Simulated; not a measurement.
# In3GaN4: a frozen normal mode, part 2 of 2

Aim: for In3GaN4, trace the energy along mode 15.

DFT PBEsol, scalar-relativistic, plane waves, PAW. The steps go on from the part before.

**10. Point x = 0.150 Å**

File input.yaml:

```yaml
crystal:
  lattice:
    - [3.4467482854, 0.0, 0.0]
    - [-1.7233741427, 2.9849715756, 0.0]
    - [0.0, 0.0, 11.234842773]
  atoms:
    - { symbol: In, position: [0.0, 0.0, 0.7478438098] }
    - { symbol: In, position: [0.3333333333, 0.6666666667, 0.0076283023] }
    - { symbol: In, position: [0.3333333333, 0.6666666667, 0.4883623106] }
    - { symbol: Ga, position: [0.0, 0.0, 0.244350392] }
    - { symbol: "N", position: [0.0, 0.0, 0.0825503305] }
    - { symbol: "N", position: [0.0, 0.0, 0.5696839516] }
    - { symbol: "N", position: [0.3333333333, 0.6666666667, 0.3094488213] }
    - { symbol: "N", position: [0.3333333333, 0.6666666667, 0.8296616155] }
basis:
  ecutwfc: 420
kpoints:
  mp_grid: { grid: [12, 12, 4] }
hamiltonian:
  xc: pbesol
scf:
  occupations: { method: gaussian, width: 0.15 }
output:
  forces: true
  stress: true
  eigenvalues: true
```

Started as:

```
$ dft run input.yaml --threads 2 --pin off --max-ram 5120MiB --backend cpu --events-out ev --progress --plain --runs-dir out
```

The log of the run (excerpt; [...] marks lines left out):

```text
[...]
SCF converged after 8 iterations
Free energy (F): -21833.476020 eV
[...]
E sigma→0 (E₀):  -21833.475609 eV
Entropy (-TS):   -0.000820 eV (-0.103 meV/atom)
Fermi energy:    9.732638 eV
[...]
--- Forces (eV/Å), atoms counted from 1 ---
  atom   1  In     0.00000000     0.00000000     2.24410763
  atom   2  In     0.00000000    -0.00000000     1.73766959
  atom   3  In     0.00000000    -0.00000000     2.27785473
  atom   4  Ga     0.00000000     0.00000000     2.12863782
  atom   5  N     -0.00000000     0.00000000    -1.42095021
  atom   6  N     -0.00000000     0.00000000    -2.18322733
  atom   7  N     -0.00000000    -0.00000000    -2.46920484
  atom   8  N     -0.00000000    -0.00000000    -2.31488969
[...]
--- Stress (GPa, compression-positive) ---
       -4.048492      -0.000000       0.000000
       -0.000000      -4.048492      -0.000000
        0.000000      -0.000000      13.959964
  P = ⅓ Tr σ = 1.9543 GPa (19.543 kbar)
--- Band table (eV; the first three rows and the last of 69) ---
[...]
```

Run time: 17 s. Hardware: 2 threads of Arm Neoverse V1, shared host; peak memory 0.51 GiB.

**11. At x = -0.075 Å**

File input.yaml:

```yaml
crystal:
  lattice:
    - [3.4467482854, 0.0, 0.0]
    - [-1.7233741427, 2.9849715756, 0.0]
    - [0.0, 0.0, 11.234842773]
  atoms:
    - { symbol: In, position: [0.0, 0.0, 0.750088495] }
    - { symbol: In, position: [0.3333333333, 0.6666666667, 0.0091660517] }
    - { symbol: In, position: [0.3333333333, 0.6666666667, 0.4905591284] }
    - { symbol: Ga, position: [0.0, 0.0, 0.2481373559] }
    - { symbol: "N", position: [0.0, 0.0, 0.0713691055] }
    - { symbol: "N", position: [0.0, 0.0, 0.5518786863] }
    - { symbol: "N", position: [0.3333333333, 0.6666666667, 0.2894218388] }
    - { symbol: "N", position: [0.3333333333, 0.6666666667, 0.8108115718] }
basis:
  ecutwfc: 420
kpoints:
  mp_grid: { grid: [12, 12, 4] }
hamiltonian:
  xc: pbesol
scf:
  occupations: { method: gaussian, width: 0.15 }
output:
  forces: true
  stress: true
  eigenvalues: true
```

Started as:

```
$ dft run input.yaml --threads 2 --pin off --max-ram 5120MiB --backend cpu --events-out ev --progress --plain --runs-dir out
```

The log of the run (excerpt; [...] marks lines left out):

```text
[...]
SCF converged after 8 iterations
Free energy (F): -21833.940636 eV
[...]
E sigma→0 (E₀):  -21833.940234 eV
Entropy (-TS):   -0.000805 eV (-0.101 meV/atom)
Fermi energy:    9.635034 eV
[...]
--- Forces (eV/Å), atoms counted from 1 ---
  atom   1  In    -0.00000000     0.00000000    -0.65947658
  atom   2  In     0.00000000    -0.00000000    -0.42201923
  atom   3  In     0.00000000    -0.00000000    -0.63820532
  atom   4  Ga    -0.00000000     0.00000000    -0.70211622
  atom   5  N      0.00000000     0.00000000     0.38993337
  atom   6  N      0.00000000     0.00000000     0.63819682
  atom   7  N      0.00000000    -0.00000000     0.72019406
  atom   8  N      0.00000000    -0.00000000     0.67355258
[...]
--- Stress (GPa, compression-positive) ---
        2.292212      -0.000000       0.000000
       -0.000000       2.292212      -0.000000
        0.000000      -0.000000      -3.549832
  P = ⅓ Tr σ = 0.3449 GPa (3.449 kbar)
--- Band table (eV; the first three rows and the last of 69) ---
[...]
```

Run time: 18 s. Hardware: 2 threads of Arm Neoverse V1, shared host; peak memory 0.5 GiB.

**12. At x = 0.263 Å**

File input.yaml:

```yaml
crystal:
  lattice:
    - [3.4467482854, 0.0, 0.0]
    - [-1.7233741427, 2.9849715756, 0.0]
    - [0.0, 0.0, 11.234842773]
  atoms:
    - { symbol: In, position: [0.0, 0.0, 0.7467214673] }
    - { symbol: In, position: [0.3333333333, 0.6666666667, 0.0068594277] }
    - { symbol: In, position: [0.3333333333, 0.6666666667, 0.4872639017] }
    - { symbol: Ga, position: [0.0, 0.0, 0.2424569101] }
    - { symbol: "N", position: [0.0, 0.0, 0.088140943] }
    - { symbol: "N", position: [0.0, 0.0, 0.5785865842] }
    - { symbol: "N", position: [0.3333333333, 0.6666666667, 0.3194623126] }
    - { symbol: "N", position: [0.3333333333, 0.6666666667, 0.8390866374] }
basis:
  ecutwfc: 420
kpoints:
  mp_grid: { grid: [12, 12, 4] }
hamiltonian:
  xc: pbesol
scf:
  occupations: { method: gaussian, width: 0.15 }
output:
  forces: true
  stress: true
  eigenvalues: true
```

Started as:

```
$ dft run input.yaml --threads 2 --pin off --max-ram 5120MiB --backend cpu --events-out ev --progress --plain --runs-dir out
```

The log of the run (excerpt; [...] marks lines left out):

```text
[...]
SCF converged after 8 iterations
Free energy (F): -21831.964105 eV
[...]
E sigma→0 (E₀):  -21831.963674 eV
Entropy (-TS):   -0.000862 eV (-0.108 meV/atom)
Fermi energy:    9.801113 eV
[...]
--- Forces (eV/Å), atoms counted from 1 ---
  atom   1  In     0.00000000     0.00000000     5.09520953
  atom   2  In     0.00000000    -0.00000000     4.26304902
  atom   3  In     0.00000000    -0.00000000     5.35637104
  atom   4  Ga     0.00000000     0.00000000     4.52829910
  atom   5  N     -0.00000000     0.00000000    -3.27040024
  atom   6  N     -0.00000000     0.00000000    -4.97878142
  atom   7  N     -0.00000000    -0.00000000    -5.70669373
  atom   8  N     -0.00000000    -0.00000000    -5.28705973
[...]
--- Stress (GPa, compression-positive) ---
       -6.335943      -0.000000       0.000000
       -0.000000      -6.335943      -0.000000
        0.000000      -0.000000      33.908244
  P = ⅓ Tr σ = 7.0788 GPa (70.788 kbar)
--- Band table (eV; the first three rows and the last of 69) ---
[...]
```

It took 16 s on 2 threads of Arm Neoverse V1, shared host; peak memory 0.51 GiB.

**13. All points together**

All points in order; energies are free energies above the reference cell:

| x (Å) | ΔE (meV/cell) | force along the mode (eV/Å) | pressure (GPa) |
| --- | --- | --- | --- |
| -0.300 | 1073.9 | 5.302 | 3.8 |
| -0.225 | 686.6 | 4.945 | 2.4 |
| -0.150 | 345.9 | 4.039 | 1.2 |
| -0.075 | 97.9 | 2.448 | 0.3 |
| 0.000 | 0.0 | 0.002 | 0.0 |
| 0.075 | 124.4 | -3.521 | 0.4 |
| 0.150 | 562.5 | -8.420 | 2.0 |
| 0.225 | 1431.8 | -15.100 | 4.9 |
| 0.263 | 2074.4 | -19.278 | 7.1 |
| 0.300 | 2886.0 | -24.131 | 9.8 |

**14. Results**

What follows sums up all 2 parts.

| quantity | value |
| --- | --- |
| harmonic wavenumber of the mode | 472 cm⁻¹ |
| the same from the force at an amplitude of 0.075 Å | 476 cm⁻¹ |

No sampled point lies below the undisturbed cell. Spin polarisation is off in the runs that give these values; a magnetic solution could lie lower.
